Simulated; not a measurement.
Geometry optimisation, DFT PBEsol, scalar-relativistic, plane waves, PAW.

input.yaml

```yaml
accuracy: low
crystal:
  lattice:
    - [8.597, 0.0, 0.0]
    - [0.0, 7.0152, 0.0]
    - [0.0, 0.0, 17.96348]
  atoms:
    - { symbol: Cd, position: [0.0, 0.0, 0.1247459] }
    - { symbol: Cd, position: [0.25, 0.5, 0.0556685] }
    - { symbol: Se, position: [0.0, 0.375, 0.1247459] }
    - { symbol: Se, position: [0.25, 0.875, 0.0556685] }
    - { symbol: Cd, position: [0.25, 0.0, 0.331978] }
    - { symbol: Cd, position: [0.5, 0.5, 0.2629006] }
    - { symbol: Se, position: [0.25, 0.375, 0.331978] }
    - { symbol: Se, position: [0.5, 0.875, 0.2629006] }
    - { symbol: Cd, position: [0.5, 0.0, 0.1247459] }
    - { symbol: Cd, position: [0.75, 0.5, 0.0556685] }
    - { symbol: Se, position: [0.5, 0.375, 0.1247459] }
    - { symbol: Se, position: [0.75, 0.875, 0.0556685] }
    - { symbol: Cd, position: [0.75, 0.0, 0.331978] }
    - { symbol: Cd, position: [1.0, 0.5, 0.2629006] }
    - { symbol: Se, position: [0.75, 0.375, 0.331978] }
    - { symbol: Se, position: [1.0, 0.875, 0.2629006] }
    - { symbol: Na, position: [0.5857837, 0.2496656, 0.4666958], spin: 1.0 }
magnetization:
  spin_polarized: true
basis:
  ecutwfc: 420.0
kpoints:
  mp_grid: { grid: [1, 2, 1] }
hamiltonian:
  xc: pbesol
scf:
  occupations: { method: fermi_dirac, width: 0.02 }
  lower_state_search: "off"
relax:
  f_tol: 0.08
  max_steps: 25
  adjacent_minimum: "off"
  constraints: [{ sites: [1, 3, 9, 11] }]
output:
  write_density: true
  write_potential: true
  elf: true
  volumetric_format: npy
```

Run as:

```bash
$ dft run input.yaml --threads 4 --pin off --max-ram 10240MiB --backend cpu --events-out ev --progress --plain --runs-dir out
```

**Question.** Where does it end, and by what steps?

**Answer.** The forces met the threshold. The threshold is loose, so the end isn't yet a minimum. The force dipped under the threshold on the way, but the program's further checks kept it going. Limits of this set-up: coarse k mesh, thin slab, slab without dipole correction, low accuracy level. After 15 steps the energy has fallen by 1.480 eV; Na17 moved furthest, 2.39 Å. Parted: Cd13–Na17 (3.30 → 4.60 Å). Joined: Cd6–Na17 (4.13 → 3.21 Å), Se7–Na17 (3.87 → 2.78 Å), Se8–Na17 (4.57 → 3.10 Å).

| step | energy less start (eV) | largest force component (eV/Å) | accepted |
| --- | --- | --- | --- |
| 0 | 0.0000 | 0.710 | yes |
| 1 | -0.5769 | 0.428 | yes |
| 2 | -0.9085 | 0.326 | yes |
| 3 | -1.0997 | 0.295 | yes |
| 4 | -1.2142 | 0.159 | yes |
| 5 | -1.2935 | 0.139 | yes |
| 6 | -1.3322 | 0.138 | yes |
| 7 | -1.3525 | 0.085 | yes |
| 8 | -1.3657 | 0.051 | yes |
| 9 | -1.3773 | 0.062 | yes |
| 10 | -1.3918 | 0.075 | yes |
| 11 | -1.4107 | 0.085 | yes |
| 12 | -1.4337 | 0.094 | yes |
| 13 | -1.4583 | 0.092 | yes |
| 14 | -1.4803 | 0.079 | yes |
| 15 | -1.4803 | 0.079 | yes |

```xyz
17
Lattice="8.5970 0.0000 0.0000 0.0000 7.0152 0.0000 0.0000 0.0000 17.9635" Properties=species:S:1:pos:R:3
Cd 0.000 -0.332 2.332
Cd 2.149 3.508 1.000
Se -0.002 2.354 2.037
Se 2.149 6.138 1.000
Cd 2.179 0.241 5.252
Cd 4.295 3.132 4.196
Se 2.196 2.695 5.828
Se 4.300 5.762 4.969
Cd 4.299 -0.466 2.378
Cd 6.448 3.508 1.000
Se 4.299 2.215 1.774
Se 6.448 6.138 1.000
Cd 6.420 0.241 5.262
Cd 8.584 3.317 4.457
Se 6.385 2.694 5.844
Se 8.596 5.923 4.856
Na 4.276 3.762 7.341
```

The run took 87 s on 4 threads of AMD EPYC 9R45 96-Core Processor (Zen 5) (shared host), peak memory 3.2 GiB.
